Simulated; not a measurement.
# The molybdenum atom (septet): density functionals in def2-TZVPP

Aim: run the molybdenum atom (septet) with a set of functionals in one basis and compare levels, spin and time.

The runs use an electronic-structure code, Gaussian basis; def2-TZVPP, all electrons in the functionals, frozen cores in the correlation of double hybrids and RPA.

Plan: SPW92, PBE, BLYP, revPBE, r2SCAN, B97M-V, PBE0, B3LYP, r2SCANh, r2SCAN0, BHLYP, CAM-B3LYP, wB97X-V, wB97M-V, HSE06, B2PLYP, PBE-QIDH, RPA-PBE.

1 further run of the same task is left out (it didn't finish).

## Step 1: The atom

A free atom, in its lowest state of this spin that the program finds. No spin-orbit coupling is included. Elements past krypton take def2 core potentials.

1 atom, charge 0, spin multiplicity 7.

No dispersion term is added; B97M-V, wB97X-V, wB97M-V hold VV10 nonlocal correlation. B3LYP takes the VWN-RPA correlation. HSE06 is the plane-wave form.

## Step 2: SPW92 (unrestricted)

The input, in.yaml:

```yaml
crystal:
  periodic: [false, false, false]
  atoms:
    - {symbol: Mo, position_ang: [0.000000, 0.000000, 0.000000]}
basis:
  gaussian: {orbitals: def2-TZVPP}
magnetization: {spin_polarized: true, initial_magnetization: 6}
hamiltonian: {xc: {name: SPW92}}
```

On the command line:

```
> dft run in.yaml --threads 1 --pin off --events-out ev --progress --plain --max-ram 2393MiB
```

The program printed:

```text
Functional definition: SPW92
  name "SPW92"
  cite "Dirac, Proc. Camb. Phil. Soc. 26, 376 (1930) doi:10.1017/S0305004100016108"
  cite "Slater, Phys. Rev. 81, 385 (1951) doi:10.1103/PhysRev.81.385"
  cite "Perdew & Wang, Phys. Rev. B 45, 13244 (1992) doi:10.1103/PhysRevB.45.13244"
  exchange = slater_x
  correlation = pw_c
299 factors; their error is unknown
mean field evaluation 1: about -1847.1932 eV, gradient 1.8e1 eV
mean field evaluation 2: about -1845.6370 eV, gradient 2.7e1 eV
mean field evaluation 4: about -1848.8334 eV, gradient 1.2e-1 eV
mean field evaluation 8: about -1848.8308 eV, gradient 5.7e-6 eV
mean field -1848.83084224 eV, -67.9432802696 hartree, gradient 5.5e-6 eV, S^2 12.000120; 0 other end points of the search recorded, 0 dependent functions left out
reference -1848.83086958 eV, -67.9432812746 hartree; 10, 4 occupied and 46, 52 virtual orbitals, 299 factors
Total energy: -1848.83086958 eV, -67.9432812746 hartree
```

It took 0.24 s on 1 thread of Intel Xeon 6975P-C, shared host.

From the report: ⟨S²⟩ of the determinant 12.000 (pure septet: 12.00).

## Step 3: PBE (unrestricted)

in.yaml, as its differences from that of step 2:

```diff
@@ -7,2 +7,3 @@
 magnetization: {spin_polarized: true, initial_magnetization: 6}
-hamiltonian: {xc: {name: SPW92}}
+hamiltonian: {xc: {name: PBE}}
+output: {orbitals: {seedname: orbitals}}
```

Same command.

The program printed:

```text
Functional definition: PBE
  name "PBE"
  cite "Perdew, Burke & Ernzerhof, Phys. Rev. Lett. 77, 3865 (1996) doi:10.1103/PhysRevLett.77.3865"
  parent pbe
  parameter kappa = 0.804
  parameter beta = 0.06672455060314922
  exchange = pbe_x(kappa = kappa, mu = beta*pi^2/3)
  correlation = pbe_c(beta = beta)
299 factors; their error is unknown
mean field evaluation 1: about -1851.8633 eV, gradient 2.0e1 eV
mean field evaluation 2: about -1850.1624 eV, gradient 2.8e1 eV
mean field evaluation 4: about -1853.7537 eV, gradient 1.1e-1 eV
mean field evaluation 8: about -1853.7510 eV, gradient 4.6e-6 eV
mean field -1853.75097313 eV, -68.1240917449 hartree, gradient 4.3e-6 eV, S^2 12.000376; 0 other end points of the search recorded, 0 dependent functions left out
reference -1853.75100783 eV, -68.1240930203 hartree; 10, 4 occupied and 46, 52 virtual orbitals, 299 factors
Total energy: -1853.75100783 eV, -68.1240930203 hartree
```

Wall time 0.48 s (1 thread of Intel Xeon 6975P-C, shared host).

From the report: ⟨S²⟩ of the determinant 12.000 (pure septet: 12.00).

## Step 4: BLYP (unrestricted)

in.yaml, as its differences from that of step 3:

```diff
@@ -7,3 +7,2 @@
 magnetization: {spin_polarized: true, initial_magnetization: 6}
-hamiltonian: {xc: {name: PBE}}
-output: {orbitals: {seedname: orbitals}}
+hamiltonian: {xc: {name: BLYP}}
```

Launched as before.

The program printed:

```text
Functional definition: BLYP
  name "BLYP"
  cite "Becke, Phys. Rev. A 38, 3098 (1988) doi:10.1103/PhysRevA.38.3098"
  cite "Lee, Yang & Parr, Phys. Rev. B 37, 785 (1988) doi:10.1103/PhysRevB.37.785"
  parameter beta = 0.0042
  parameter a = 0.04918
  parameter b = 0.132
  parameter c = 0.2533
  parameter d = 0.349
  exchange = b88_x(beta = beta)
  correlation = lyp_c(a = a, b = b, c = c, d = d)
299 factors; their error is unknown
mean field evaluation 1: about -1850.1707 eV, gradient 2.1e1 eV
mean field evaluation 2: about -1848.0380 eV, gradient 3.0e1 eV
mean field evaluation 4: about -1852.1901 eV, gradient 1.5e-1 eV
mean field evaluation 8: about -1852.1875 eV, gradient 1.9e-3 eV
mean field -1852.18750762 eV, -68.0666354472 hartree, gradient 2.2e-5 eV, S^2 12.000061; 0 other end points of the search recorded, 0 dependent functions left out
reference -1852.18773126 eV, -68.0666436660 hartree; 10, 4 occupied and 46, 52 virtual orbitals, 299 factors
Total energy: -1852.18773126 eV, -68.0666436660 hartree
```

Run time: 0.63 s. Hardware: 1 thread of Intel Xeon 6975P-C, shared host.

From the report: ⟨S²⟩ of the determinant 12.000 (pure septet: 12.00).

## Step 5: revPBE (unrestricted)

in.yaml, as its differences from that of step 4:

```diff
@@ -7,2 +7,2 @@
 magnetization: {spin_polarized: true, initial_magnetization: 6}
-hamiltonian: {xc: {name: BLYP}}
+hamiltonian: {xc: {name: revPBE}}
```

Same command.

The program printed:

```text
Functional definition: revPBE
  name "revPBE"
  cite "Zhang & Yang, Phys. Rev. Lett. 80, 890 (1998) doi:10.1103/PhysRevLett.80.890"
  cite "Perdew, Burke & Ernzerhof, Phys. Rev. Lett. 77, 3865 (1996) doi:10.1103/PhysRevLett.77.3865"
  parameter kappa = 1.245
  parameter beta = 0.06672455060314922
  exchange = pbe_x(kappa = kappa, mu = beta*pi^2/3)
  correlation = pbe_c(beta = beta)
299 factors; their error is unknown
mean field evaluation 1: about -1852.9235 eV, gradient 2.0e1 eV
mean field evaluation 2: about -1851.2548 eV, gradient 2.8e1 eV
mean field evaluation 4: about -1854.8422 eV, gradient 1.1e-1 eV
mean field evaluation 8: about -1854.8395 eV, gradient 1.6e-5 eV
mean field -1854.83952126 eV, -68.1640951511 hartree, gradient 1.7e-5 eV, S^2 12.000492; 0 other end points of the search recorded, 0 dependent functions left out
reference -1854.83956450 eV, -68.1640967401 hartree; 10, 4 occupied and 46, 52 virtual orbitals, 299 factors
Total energy: -1854.83956450 eV, -68.1640967401 hartree
```

Run time: 0.51 s. Hardware: 1 thread of Intel Xeon 6975P-C, shared host.

From the report: ⟨S²⟩ of the determinant 12.000 (pure septet: 12.00).

## Step 6: r2SCAN (unrestricted)

in.yaml, as its differences from that of step 5:

```diff
@@ -7,2 +7,2 @@
 magnetization: {spin_polarized: true, initial_magnetization: 6}
-hamiltonian: {xc: {name: revPBE}}
+hamiltonian: {xc: {name: r2SCAN}}
```

Launched as before.

The program printed:

```text
Functional definition: r2SCAN
  name "r2SCAN"
  cite "Furness, Kaplan, Ning, Perdew & Sun, J. Phys. Chem. Lett. 11, 8208 (2020) doi:10.1021/acs.jpclett.0c02405"
  cite "Furness, Kaplan, Ning, Perdew & Sun, J. Phys. Chem. Lett. 11, 9248 (2020) doi:10.1021/acs.jpclett.0c03077"
  parent r2scan
  parameter k0 = 0.174
  parameter k1 = 0.065
  parameter a1 = 4.9479
  exchange = r2scan_x(k0 = k0, k1 = k1, a1 = a1)
  correlation = r2scan_c
299 factors; their error is unknown
mean field evaluation 1: about -1852.8475 eV, gradient 1.9e1 eV
mean field evaluation 2: about -1852.1546 eV, gradient 2.3e1 eV
mean field evaluation 4: about -1854.5449 eV, gradient 1.1e-1 eV
mean field evaluation 8: about -1854.5421 eV, gradient 1.3e-3 eV
mean field -1854.54205374 eV, -68.1531634211 hartree, gradient 9.9e-6 eV, S^2 12.000972; 0 other end points of the search recorded, 0 dependent functions left out
reference -1854.54207155 eV, -68.1531640759 hartree; 10, 4 occupied and 46, 52 virtual orbitals, 299 factors
Total energy: -1854.54207155 eV, -68.1531640759 hartree
```

Run time: 0.96 s. Hardware: 1 thread of Intel Xeon 6975P-C, shared host.

From the report: ⟨S²⟩ of the determinant 12.001 (pure septet: 12.00).

## Step 7: B97M-V (unrestricted)

in.yaml, as its differences from that of step 6:

```diff
@@ -7,2 +7,2 @@
 magnetization: {spin_polarized: true, initial_magnetization: 6}
-hamiltonian: {xc: {name: r2SCAN}}
+hamiltonian: {xc: {name: B97M-V}}
```

Same command.

The program printed, cut to the lines that bear on the results:

```text
Functional definition: B97M-V
  name "B97M-V"
  cite "Mardirossian & Head-Gordon, J. Chem. Phys. 142, 074111 (2015) doi:10.1063/1.4907719"
  cite "Becke, J. Chem. Phys. 107, 8554 (1997) doi:10.1063/1.475007"
  cite "Vydrov & Van Voorhis, J. Chem. Phys. 133, 244103 (2010) doi:10.1063/1.3521275"
  # Of w^i u^j: cxij and so on, Table III.
[...]
  gx(w, u) = cx00 + cx01*u + cx02*u^2 + (cx10 + cx11*u)*w
  gss(w, u) = css00 + css02*u^2 + css10*w + (css32*w^3 + css42*w^4)*u^2
  gos(w, u) = cos00 + cos01*u + cos03*u^3 + cos10*w + cos32*w^3*u^2
[...]
      + integral(e_c_pw_mod_opposite_spin*gos(b97_w_opposite, b97_u_opposite)) + vv10(b, c)
299 factors; their error is unknown
[...]
mean field -1853.67745816 eV, -68.1213901195 hartree, gradient 3.1e-5 eV, S^2 12.000394; 0 other end points of the search recorded, 0 dependent functions left out
reference -1853.67750389 eV, -68.1213918000 hartree; 10, 4 occupied and 46, 52 virtual orbitals, 299 factors
Total energy: -1853.67750389 eV, -68.1213918000 hartree
```

Wall time 1.5 s (1 thread of Intel Xeon 6975P-C, shared host).

From the report: ⟨S²⟩ of the determinant 12.000 (pure septet: 12.00).

## Step 8: PBE0 (unrestricted)

in.yaml, as its differences from that of step 7:

```diff
@@ -7,2 +7,3 @@
 magnetization: {spin_polarized: true, initial_magnetization: 6}
-hamiltonian: {xc: {name: B97M-V}}
+hamiltonian: {xc: {name: PBE0}}
+output: {orbitals: {seedname: orbitals}}
```

The command is unchanged.

The program printed:

```text
Functional definition: PBE0
  name "PBE0"
  cite "Adamo & Barone, J. Chem. Phys. 110, 6158 (1999) doi:10.1063/1.478522"
  cite "Perdew, Burke & Ernzerhof, Phys. Rev. Lett. 77, 3865 (1996) doi:10.1103/PhysRevLett.77.3865"
  parent pbe
  parameter a = 0.25
  parameter kappa = 0.804
  parameter beta = 0.06672455060314922
  exchange = (1 - a)*pbe_x(kappa = kappa, mu = beta*pi^2/3) + a*exact_x
  correlation = pbe_c(beta = beta)
369 factors; their error is unknown
mean field evaluation 1: about -1851.7421 eV, gradient 1.8e1 eV
mean field evaluation 2: about -1851.8285 eV, gradient 1.8e1 eV
mean field evaluation 4: about -1853.1288 eV, gradient 2.6e-2 eV
mean field evaluation 8: about -1853.2133 eV, gradient 1.8e-3 eV
mean field -1853.21326544 eV, -68.1043313518 hartree, gradient 8.1e-5 eV, S^2 12.000699; 0 other end points of the search recorded, 0 dependent functions left out
reference -1853.21329090 eV, -68.1043322874 hartree; 10, 4 occupied and 46, 52 virtual orbitals, 369 factors
Total energy: -1853.21329090 eV, -68.1043322874 hartree
```

It took 0.6 s on 1 thread of Intel Xeon 6975P-C, shared host.

From the report: ⟨S²⟩ of the determinant 12.001 (pure septet: 12.00).

## Step 9: B3LYP (unrestricted)

in.yaml, as its differences from that of step 8:

```diff
@@ -7,3 +7,2 @@
 magnetization: {spin_polarized: true, initial_magnetization: 6}
-hamiltonian: {xc: {name: PBE0}}
-output: {orbitals: {seedname: orbitals}}
+hamiltonian: {xc: {name: B3LYP}}
```

Launched as before.

The program printed:

```text
Functional definition: B3LYP
  name "B3LYP"
  cite "Stephens, Devlin, Chabalowski & Frisch, J. Phys. Chem. 98, 11623 (1994) doi:10.1021/j100096a001"
  cite "Becke, Phys. Rev. A 38, 3098 (1988) doi:10.1103/PhysRevA.38.3098"
  cite "Lee, Yang & Parr, Phys. Rev. B 37, 785 (1988) doi:10.1103/PhysRevB.37.785"
  cite "Vosko, Wilk & Nusair, Can. J. Phys. 58, 1200 (1980) doi:10.1139/p80-159"
  parameter a0 = 0.2
  parameter ax = 0.72
  parameter ac = 0.81
  exchange = (1 - a0 - ax)*slater_x + ax*b88_x + a0*exact_x
  correlation = (1 - ac)*vwn_rpa_c + ac*lyp_c
362 factors; their error is unknown
mean field evaluation 1: about -1852.1001 eV, gradient 1.9e1 eV
mean field evaluation 2: about -1851.8564 eV, gradient 2.1e1 eV
mean field evaluation 4: about -1853.6613 eV, gradient 5.0e-2 eV
mean field evaluation 8: about -1853.7288 eV, gradient 1.3e-3 eV
mean field -1853.72884398 eV, -68.1232785138 hartree, gradient 5.4e-6 eV, S^2 12.000155; 0 other end points of the search recorded, 0 dependent functions left out
reference -1853.72901103 eV, -68.1232846528 hartree; 10, 4 occupied and 46, 52 virtual orbitals, 362 factors
Total energy: -1853.72901103 eV, -68.1232846528 hartree
```

It took 0.63 s on 1 thread of Intel Xeon 6975P-C, shared host.

From the report: ⟨S²⟩ of the determinant 12.000 (pure septet: 12.00).

## Step 10: r2SCANh (unrestricted)

in.yaml, as its differences from that of step 9:

```diff
@@ -7,2 +7,2 @@
 magnetization: {spin_polarized: true, initial_magnetization: 6}
-hamiltonian: {xc: {name: B3LYP}}
+hamiltonian: {xc: {name: r2SCANh}}
```

Launched as before.

The program printed, cut to the lines that bear on the results:

```text
Functional definition: r2SCANh
  name "r2SCANh"
  cite "Bursch, Neugebauer, Ehlert & Grimme, J. Chem. Phys. 156, 134105 (2022) doi:10.1063/5.0086040"
  cite "Furness, Kaplan, Ning, Perdew & Sun, J. Phys. Chem. Lett. 11, 8208 (2020) doi:10.1021/acs.jpclett.0c02405"
  cite "Furness, Kaplan, Ning, Perdew & Sun, J. Phys. Chem. Lett. 11, 9248 (2020) doi:10.1021/acs.jpclett.0c03077"
  parent r2scan
[...]
299 factors; their error is unknown
[...]
mean field -1854.14628732 eV, -68.1386192734 hartree, gradient 6.4e-6 eV, S^2 12.001077; 0 other end points of the search recorded, 0 dependent functions left out
reference -1854.14630343 eV, -68.1386198656 hartree; 10, 4 occupied and 46, 52 virtual orbitals, 299 factors
Total energy: -1854.14630343 eV, -68.1386198656 hartree
```

Run time: 1 s. Hardware: 1 thread of Intel Xeon 6975P-C, shared host.

From the report: ⟨S²⟩ of the determinant 12.001 (pure septet: 12.00).

(Continued in part 2 of 2.)
